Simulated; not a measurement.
# Ga3Se: convergence and cost, part 2 of 4

This session on Ga3Se sets out to relax the cell with several choices of dispersion correction.

DFT PBEsol, scalar-relativistic, plane waves, PAW for the base; runs at other levels say so in their headings and inputs. The steps go on from the part before. Steps at another level of theory say so in their titles or inputs.

## Step 4: Relaxation, dispersion correction: D3(BJ)+ATM

input.yaml

```yaml
crystal:
  lattice:
    - [4.432465, 0.0, 0.0]
    - [0.0, 4.432465, 0.0]
    - [0.0, 0.0, 4.432465]
  atoms:
    - { symbol: Ga, position: [0.0, 0.5, 0.5] }
    - { symbol: Ga, position: [0.5, 0.0, 0.5] }
    - { symbol: Ga, position: [0.5, 0.5, 0.0] }
    - { symbol: Se, position: [0.0, 0.0, 0.0] }
basis:
  ecutwfc: 420
kpoints:
  mp_grid: { grid: [10, 10, 10] }
hamiltonian:
  xc: pbesol
  dispersion: d3bjatm
scf:
  occupations: { method: gaussian, width: 0.1 }
output:
  forces: true
  stress: true
  eigenvalues: true
relax:
  adjacent_minimum: "off"
  f_tol: 0.01
  max_steps: 60
  cell: { stress_tol: 0.05 }
```

Run with:

```bash
$ dft run input.yaml --threads 1 --pin off --max-ram 2560MiB --backend cpu --events-out ev --progress --plain --runs-dir out
```

Standard output:

```text
Warning: RAYON_NUM_THREADS=1 ignored (pool sized by the plan → 1); use --threads N
Engine: dft, x86_64-unknown-linux-gnu
Pseudopotentials: kind: paw
Pseudopotential: Ga, paw, valence charge 13, recommended cutoff 420 eV (normal), Ga.paw
Pseudopotential: Se, paw, valence charge 16, recommended cutoff 420 eV (normal), Se.paw
Functional definition: PBEsol
  exchange = pbesol_x
  correlation = pbesol_c
Crystal: 4 atoms, lattice volume = 87.084 Å³
Basis set: ecut = 420 eV, 1743 PW (Γ), exchange–correlation on 60×60×60 points (8 copies of the dense FFT grid, shifted against one another)
Bands: 33, of which v1, the nominal top of the filled ones, is band 28 counted from 1 (27 counted from 0)
Symmetry: 48 space group operations
Space group: Pm-3m (ITA 221), of the structure as read, at distance tolerance 4.4e-5 Å
k-points: 56 of 1000
Non-local potential: Ga, projectors of the file, l = 0: 2, l = 1: 2, l = 2: 3, l = 3: 1
Non-local potential: Se, projectors of the file, l = 0: 2, l = 1: 2, l = 2: 3, l = 3: 1
PAW form: soft (Blöchl's): semilocal exchange-correlation on the pseudo side does not see the compensation charge
PAW frozen core: Ga, regenerated for the run's functional, and the local potential with it (the file was generated under x = pbe(κ = 0.804, μ = 0.2195149727645171), c = pbe(β = 0.06672455060314922))
PAW frozen core: Se, regenerated for the run's functional, and the local potential with it (the file was generated under x = pbe(κ = 0.804, μ = 0.2195149727645171), c = pbe(β = 0.06672455060314922))
PAW one-centre angular grid: Ga, 590 points (default); XC on 64 Gauss nodes
PAW one-centre angular grid: Se, 590 points (default); XC on 64 Gauss nodes
Initial density: superposition of atomic densities (neutral atoms: chi_scale 0, normalization atom), corrected by the library's trained network
Initial wavefunctions: pseudopotential atomic-orbital guess
Functional: x = pbesol(κ = 0.804, μ = 0.12345679012345678), c = pbesol(β = 0.046)
SCF iter   1: F=—  HF=-16654.902368 eV  |F-HF|=—  |Δ(HF+E_count)|=         —  Δρ=2.61e-3  dr2=1.27e-2  ethr=1.77e-3  ⟨swp⟩=6.2  Hψ=6729  notcnv=0
preconditioner: auto → Kerker (q_TF=auto, 2.527 Å⁻¹)  [metal: Δε(μ)=0.040 eV  Ē_g=14.267 eV  σ=0.100 eV  W_gap=0.22  n_scr=26 (ndim 8)  ℏωp=26.7 eV  f_vac=0.000  D(μ)=2.49/eV (n_scr^D=18)]
SCF iter   2: F=—  HF=-16654.898039 eV  |F-HF|=—  |Δ(HF+E_count)|=   4.33e-3  Δρ=1.15e-3  dr2=2.72e-3  ethr=2.31e-5  ⟨swp⟩=2.6  Hψ=3665  notcnv=0
SCF iter   3: F=—  HF=-16654.897493 eV  |F-HF|=—  |Δ(HF+E_count)|=   5.46e-4  Δρ=4.90e-4  dr2=4.01e-4  ethr=4.95e-6  ⟨swp⟩=1.8  Hψ=1908  notcnv=0
SCF iter   4: F=—  HF=-16654.897408 eV  |F-HF|=—  |Δ(HF+E_count)|=   8.52e-5  Δρ=2.03e-4  dr2=3.51e-5  ethr=7.29e-7  ⟨swp⟩=2.9  Hψ=3080  notcnv=0  defer=1
SCF iter   5: F=—  HF=-16654.897366 eV  |F-HF|=—  |Δ(HF+E_count)|=   4.22e-5  Δρ=7.29e-5  dr2=6.73e-6  ethr=6.37e-8  ⟨swp⟩=2.0  Hψ=3052  notcnv=0  defer=2
SCF iter   6: F=—  HF=-16654.897361 eV  |F-HF|=—  |Δ(HF+E_count)|=   4.13e-6  Δρ=3.01e-5  dr2=1.06e-6  ethr=1.22e-8  ⟨swp⟩=2.0  Hψ=3332  notcnv=0  defer=2
SCF iter   7: F=-16654.897361 eV  HF=-16654.897361 eV  |F-HF|=8.19e-8  |Δ(HF+E_count)|=   2.77e-7  Δρ=6.86e-6  dr2=6.40e-8  ethr=1.82e-10  ⟨swp⟩=5.7  Hψ=8426  notcnv=0
SCF 1 converged in 7 iterations: F = -16654.897361 eV  dr2 = 6.40e-8
relax step   1: F+E_penalty+E_count = -16654.89736103 eV  Δ(F+E_penalty+E_count) = +0.000e0 eV  max|allowed force component| = 1.185e-28 eV/Å  Δτ_max = 0.0000 Å  P = -5.551 GPa  Ω = 87.084 Å³  (7 SCF iters, dr2 threshold 1.00e-7 eV, accepted)
Crystal: 4 atoms, lattice volume = 76.056 Å³
Basis set: ecut = 420 eV, 1503 PW (Γ), exchange–correlation on 60×60×60 points (8 copies of the dense FFT grid, shifted against one another)
Initial density: handed on by an earlier stage of this run
Initial wavefunctions: those handed on with the density
iter 1 solved again at ethr=3.26e-4 eV; its pass at ethr=3.10e-3 eV (dr2=1.79e-1 eV) is discarded
SCF iter   1: F=—  HF=-16655.168816 eV  |F-HF|=—  |Δ(HF+E_count)|=         —  Δρ=9.04e-3  dr2=1.78e-1  ethr=3.26e-4  ⟨swp⟩=1.0  Hψ=8872  notcnv=0
preconditioner: auto → Kerker (q_TF=auto, 2.585 Å⁻¹)  [metal: Δε(μ)=0.028 eV  Ē_g=14.752 eV  σ=0.100 eV  W_gap=0.16  n_scr=26 (ndim 8)  ℏωp=28.6 eV  f_vac=0.000  D(μ)=2.72/eV (n_scr^D=18)]
SCF iter   2: F=—  HF=-16655.136363 eV  |F-HF|=—  |Δ(HF+E_count)|=   3.25e-2  Δρ=4.34e-3  dr2=5.01e-2  ethr=3.24e-4  ⟨swp⟩=1.9  Hψ=2099  notcnv=0
SCF iter   3: F=—  HF=-16655.122926 eV  |F-HF|=—  |Δ(HF+E_count)|=   1.34e-2  Δρ=1.61e-3  dr2=5.01e-3  ethr=9.10e-5  ⟨swp⟩=2.2  Hψ=3049  notcnv=0
SCF iter   4: F=—  HF=-16655.121427 eV  |F-HF|=—  |Δ(HF+E_count)|=   1.50e-3  Δρ=9.01e-4  dr2=8.53e-4  ethr=9.11e-6  ⟨swp⟩=2.1  Hψ=3350  notcnv=0
SCF iter   5: F=—  HF=-16655.121230 eV  |F-HF|=—  |Δ(HF+E_count)|=   1.97e-4  Δρ=3.66e-4  dr2=1.19e-4  ethr=1.55e-6  ⟨swp⟩=2.0  Hψ=3115  notcnv=0
SCF iter   6: F=—  HF=-16655.121106 eV  |F-HF|=—  |Δ(HF+E_count)|=   1.24e-4  Δρ=1.80e-4  dr2=2.08e-5  ethr=2.17e-7  ⟨swp⟩=2.0  Hψ=3402  notcnv=0  defer=1
SCF iter   7: F=—  HF=-16655.121098 eV  |F-HF|=—  |Δ(HF+E_count)|=   7.75e-6  Δρ=2.36e-5  dr2=5.94e-7  ethr=3.78e-8  ⟨swp⟩=2.4  Hψ=2751  notcnv=0  defer=1
SCF iter   8: F=-16655.121098 eV  HF=-16655.121098 eV  |F-HF|=3.08e-9  |Δ(HF+E_count)|=   5.80e-8  Δρ=6.52e-6  dr2=2.55e-8  ethr=7.27e-10  ⟨swp⟩=5.3  Hψ=7606  notcnv=0
SCF 2 converged in 8 iterations: F = -16655.121098 eV  dr2 = 2.55e-8
relax step   2: F+E_penalty+E_count = -16655.12109839 eV  Δ(F+E_penalty+E_count) = -2.237e-1 eV  max|allowed force component| = 9.203e-30 eV/Å  Δτ_max = 0.0000 Å  P = -0.127 GPa  Ω = 76.056 Å³  energy of the carried Pulay correction = +1.868e-3 eV  (8 SCF iters, dr2 threshold 4.00e-7 eV, accepted)
Crystal: 4 atoms, lattice volume = 75.832 Å³
iter 1 solved again at ethr=1.60e-7 eV; its pass at ethr=3.10e-3 eV (dr2=8.77e-5 eV) is discarded
SCF iter   1: F=—  HF=-16655.121240 eV  |F-HF|=—  |Δ(HF+E_count)|=         —  Δρ=2.02e-4  dr2=8.70e-5  ethr=1.60e-7  ⟨swp⟩=2.0  Hψ=7690  notcnv=0
preconditioner: auto → Kerker (q_TF=auto, 2.586 Å⁻¹)  [metal: Δε(μ)=0.013 eV  Ē_g=14.707 eV  σ=0.100 eV  W_gap=0.07  n_scr=26 (ndim 8)  ℏωp=28.6 eV  f_vac=0.000  D(μ)=2.60/eV (n_scr^D=18)]
SCF iter   2: F=—  HF=-16655.121211 eV  |F-HF|=—  |Δ(HF+E_count)|=   2.96e-5  Δρ=9.95e-5  dr2=2.58e-5  ethr=1.58e-7  ⟨swp⟩=1.6  Hψ=1900  notcnv=0
SCF iter   3: F=—  HF=-16655.121202 eV  |F-HF|=—  |Δ(HF+E_count)|=   8.86e-6  Δρ=3.52e-5  dr2=2.20e-6  ethr=4.69e-8  ⟨swp⟩=2.3  Hψ=2583  notcnv=0
SCF iter   4: F=—  HF=-16655.121201 eV  |F-HF|=—  |Δ(HF+E_count)|=   6.54e-7  Δρ=2.00e-5  dr2=4.06e-7  ethr=4.01e-9  ⟨swp⟩=2.0  Hψ=3274  notcnv=0
SCF iter   5: F=—  HF=-16655.121201 eV  |F-HF|=—  |Δ(HF+E_count)|=   1.08e-7  Δρ=7.92e-6  dr2=6.45e-8  ethr=7.38e-10  ⟨swp⟩=2.0  Hψ=3102  notcnv=0
SCF iter   6: F=-16655.121201 eV  HF=-16655.121201 eV  |F-HF|=6.15e-9  |Δ(HF+E_count)|=   4.90e-8  Δρ=4.00e-6  dr2=1.04e-8  ethr=7.33e-11  ⟨swp⟩=4.1  Hψ=6684  notcnv=0
SCF 3 converged in 6 iterations: F = -16655.121201 eV  dr2 = 1.04e-8
relax step   3: F+E_penalty+E_count = -16655.12120098 eV  Δ(F+E_penalty+E_count) = -1.026e-4 eV  max|allowed force component| = 8.973e-30 eV/Å  Δτ_max = 0.0000 Å  P = +0.039 GPa  Ω = 75.832 Å³  energy of the carried Pulay correction = +1.909e-3 eV  (6 SCF iters, dr2 threshold 4.03e-8 eV, accepted)
Initial wavefunctions: pseudopotential atomic-orbital guess (no wavefunctions were taken with the density)
iter 1 solved again at ethr=5.15e-8 eV; its pass at ethr=3.10e-3 eV (dr2=2.83e-5 eV) is discarded
SCF iter   1: F=—  HF=-16655.118963 eV  |F-HF|=—  |Δ(HF+E_count)|=         —  Δρ=1.51e-4  dr2=6.17e-6  ethr=5.15e-8  ⟨swp⟩=3.1  Hψ=11903  notcnv=0
preconditioner: auto → Kerker (q_TF=auto, 2.586 Å⁻¹)  [metal: Δε(μ)=0.013 eV  Ē_g=14.706 eV  σ=0.100 eV  W_gap=0.07  n_scr=26 (ndim 8)  ℏωp=28.6 eV  f_vac=0.000  D(μ)=2.59/eV (n_scr^D=18)]
SCF iter   2: F=—  HF=-16655.118941 eV  |F-HF|=—  |Δ(HF+E_count)|=   2.23e-5  Δρ=1.65e-4  dr2=9.48e-6  ethr=1.12e-8  ⟨swp⟩=2.0  Hψ=3089  notcnv=0
SCF iter   3: F=—  HF=-16655.118938 eV  |F-HF|=—  |Δ(HF+E_count)|=   3.59e-6  Δρ=4.18e-5  dr2=6.85e-7  ethr=1.12e-8  ⟨swp⟩=2.0  Hψ=3080  notcnv=0
SCF iter   4: F=—  HF=-16655.118943 eV  |F-HF|=—  |Δ(HF+E_count)|=   5.72e-6  Δρ=8.99e-6  dr2=6.51e-8  ethr=1.25e-9  ⟨swp⟩=2.0  Hψ=3097  notcnv=0
SCF iter   5: F=—  HF=-16655.118943 eV  |F-HF|=—  |Δ(HF+E_count)|=   7.23e-8  Δρ=4.03e-6  dr2=9.00e-9  ethr=1.18e-10  ⟨swp⟩=2.0  Hψ=3392  notcnv=0
SCF iter   6: F=—  HF=-16655.118943 eV  |F-HF|=—  |Δ(HF+E_count)|=   3.29e-9  Δρ=1.16e-6  dr2=8.26e-10  ethr=1.64e-11  ⟨swp⟩=2.0  Hψ=3385  notcnv=0
SCF iter   7: F=-16655.118943 eV  HF=-16655.118943 eV  |F-HF|=3.64e-12  |Δ(HF+E_count)|=  1.20e-10  Δρ=2.05e-7  dr2=3.18e-11  ethr=1.00e-12  ⟨swp⟩=3.9  Hψ=7379  notcnv=0
SCF 4 converged in 7 iterations: F = -16655.118943 eV  dr2 = 3.18e-11
relax step   4: F+E_penalty+E_count = -16655.11894340 eV  Δ(F+E_penalty+E_count) = +2.258e-3 eV  max|allowed force component| = 1.187e-29 eV/Å  Δτ_max = 0.0000 Å  P = +0.044 GPa  Ω = 75.832 Å³  stress off target by 4.45e-2 GPa  SCF on the basis re-selected at this cell (its energy is not comparable with the rows above)  (7 SCF iters)
basis re-selected at this cell: Δ(F+E_penalty+E_count) = +2.258e-3 eV, ΔP = +0.005 GPa vs the last step (what re-selecting the basis moved, of the pressure what is left beyond the Pulay correction that the steps carried, after the strain that the cell walked since its last selection, with what the two solves' SCF thresholds leave and, on support functions, any second-order correction that the steps lacked; it is no measure of the basis error at this ecutwfc). This SCF's stress stands 4.45e-2 GPa from its target on what of the cell is left free (relax.cell.stress_tol is 5.00e-2 GPa) and its largest allowed force component is 1.19e-29 eV/Å (relax.f_tol is 1.00e-2 eV/Å): within both
SCF converged after 7 iterations
Free energy (F): -16655.118943 eV
Harris-Foulkes:  -16655.118943 eV  (|F-HF|=3.64e-12)
Internal energy: -16655.105983 eV  (E = F + TS)
E sigma→0 (E₀):  -16655.112463 eV
Entropy (-TS):   -0.012960 eV (-3.240 meV/atom)
Fermi energy:    10.407531 eV
--- Per-component energies (eV) ---
  E_band       = -439.303618
  E_kinetic    = 463.470126
  E_local      = -7406.395144  (includes V_loc(G=0)·N_el)
  E_nonlocal   = 675.604670
  E_hartree    = 3547.397629
  E_xc         = -311.891296
  E_vxc        = -275.248602  (∫ρ·V_xc dr)
  E_paw        = -7701.904583  (= ΣΔE_a)
  E_vpaw       = -991.529331  (= ΣTr[D̂ρ^β])
  E_aug_tail   = -0.000945  (compensation charges beyond the density's cutoff)
  E_ewald      = -5923.778224
  E_disp       = -1.205601  (pairwise vdW)
  E_core_change = 3.597384  (= ΣΔE_core)
  E_smearing   = -0.012960  (= −TS)
  E_closure    = -0.000000  (closes the sum)
  Σ components = -16655.118943   (vs F -16655.118943, Δ=0.00e0)
--- Forces (eV/Å), atoms counted from 1 ---
  atom   1  Ga    -0.00000000    -0.00000000     0.00000000
  atom   2  Ga    -0.00000000    -0.00000000     0.00000000
  atom   3  Ga     0.00000000     0.00000000     0.00000000
  atom   4  Se     0.00000000     0.00000000     0.00000000
  max |Σ_I F_I| component: 7.23e-30 eV/Å
--- Stress (GPa, compression-positive) ---
        0.044470      -0.000000      -0.000000
       -0.000000       0.044470      -0.000000
       -0.000000      -0.000000       0.044470
  P = ⅓ Tr σ = 0.0445 GPa (0.445 kbar)
--- Band table (eV; the first three rows and the last of 56) ---
  k-point 0: bands = ["-37.8650", "-37.8650", "-37.8649", "-37.8649", "-37.8649", "-4.7573", "-4.6513", "-4.6513", "-4.6513", "-4.5812", "-4.5812", "-4.4636", "-4.4636", "-4.4636", "-4.3738", "-4.3738", "-4.3552", "-4.2990", "-4.2990", "-4.2990", "-3.8744", "2.7235", "6.0296", "6.0296", "6.0296", "7.7402", "7.7402", "12.1899", "12.1899", "12.1899", "15.1464", "15.1464", "15.1464"]
  k-point 1: bands = ["-37.8650", "-37.8650", "-37.8649", "-37.8649", "-37.8649", "-4.7430", "-4.6495", "-4.6444", "-4.6444", "-4.5800", "-4.5756", "-4.4653", "-4.4645", "-4.4645", "-4.3787", "-4.3736", "-4.3592", "-4.3082", "-4.3082", "-4.2989", "-3.8380", "2.5780", "5.6477", "6.1041", "6.1041", "7.8034", "8.3923", "11.9457", "12.0343", "12.0343", "14.5000", "14.8126", "14.8126"]
  k-point 2: bands = ["-37.8650", "-37.8650", "-37.8649", "-37.8649", "-37.8649", "-4.7046", "-4.6444", "-4.6245", "-4.6245", "-4.5767", "-4.5601", "-4.4701", "-4.4671", "-4.4671", "-4.3953", "-4.3739", "-4.3702", "-4.3343", "-4.3343", "-4.2989", "-3.7331", "2.1645", "5.2353", "6.3185", "6.3185", "7.9877", "9.3966", "11.5305", "11.5305", "11.6734", "13.3888", "14.5083", "14.5083"]
  k-point 55: bands = ["-37.8650", "-37.8650", "-37.8650", "-37.8648", "-37.8648", "-4.8469", "-4.5826", "-4.5826", "-4.5826", "-4.5573", "-4.5573", "-4.5573", "-4.4352", "-4.4352", "-4.4141", "-4.4141", "-4.4141", "-4.3341", "-4.3341", "-4.3341", "-2.4226", "4.6833", "4.6833", "4.6833", "5.1728", "5.1728", "5.1728", "6.3281", "15.0137", "15.0137", "15.0137", "20.0177", "20.0177"]
--- Relaxed structure (3 steps of the walk, 3 accepted, 1 SCFs on fresh bases) ---
  F+E_penalty+E_count = -16655.11894340 eV   max|allowed force component| = 1.187e-29 eV/Å   (the final SCF, on the basis selected at the relaxed cell)
  cell:  # Å, volume = 75.8317 Å³
    - [4.232693703936777, -8.82717891177483e-34, -1.5407439555097887e-33]
    - [-8.18520226364575e-34, 4.232693703936777, 0.0]
    - [-1.5407439555097887e-33, 0.0, 4.232693703936777]
  atoms:
    - { symbol: Ga, position: [7.241756540991622e-35, 0.5, 0.5] }
    - { symbol: Ga, position: [0.5, -4.9243944478725615e-34, 0.5] }
    - { symbol: Ga, position: [0.5, 0.5, -7.241756540988806e-35] }
    - { symbol: Se, position: [-1.3179996904599785e-33, 8.979778110826097e-34, 4.345053924593611e-35] }
```

Run time: 47 s. Hardware: 1 thread of Intel Xeon at 2.70GHz, shared host; peak memory 0.46 GiB.

Relaxation path:

```
step  energy from step 1 (eV/cell)  largest force component (eV/Å)  pressure (GPa)  volume (Å³)
   1                        0.0000                          0.0000           -5.55        87.08
   2                       -0.2237                          0.0000           -0.13        76.06
   3                       -0.2238                          0.0000            0.04        75.83
   4                       -0.2216                          0.0000            0.04        75.83
```

Step 1 is the start. Step 4 repeats the geometry before it on a plane-wave basis chosen anew for that cell, so its energy need not be comparable with the rows above.

|  | before | after | change |
| --- | --- | --- | --- |
| a (Å) | 4.432 | 4.233 | -4.5 % |
| b (Å) | 4.432 | 4.233 | -4.5 % |
| c (Å) | 4.432 | 4.233 | -4.5 % |
| volume (Å³/atom) | 21.77 | 18.96 | -12.9 % |
| shortest distance (Å) | 3.134 | 2.993 | -4.5 % |
| space group (0.01 Å) | Pm-3m | Pm-3m | same |

The run keeps the 48 symmetry operations of the start, so it could not have lowered the symmetry.

Read-out: -4163.7781 eV/atom at zero smearing, volume 18.96 Å³/atom and no gap on the mesh.

(Part 2 of 4 ends here.)
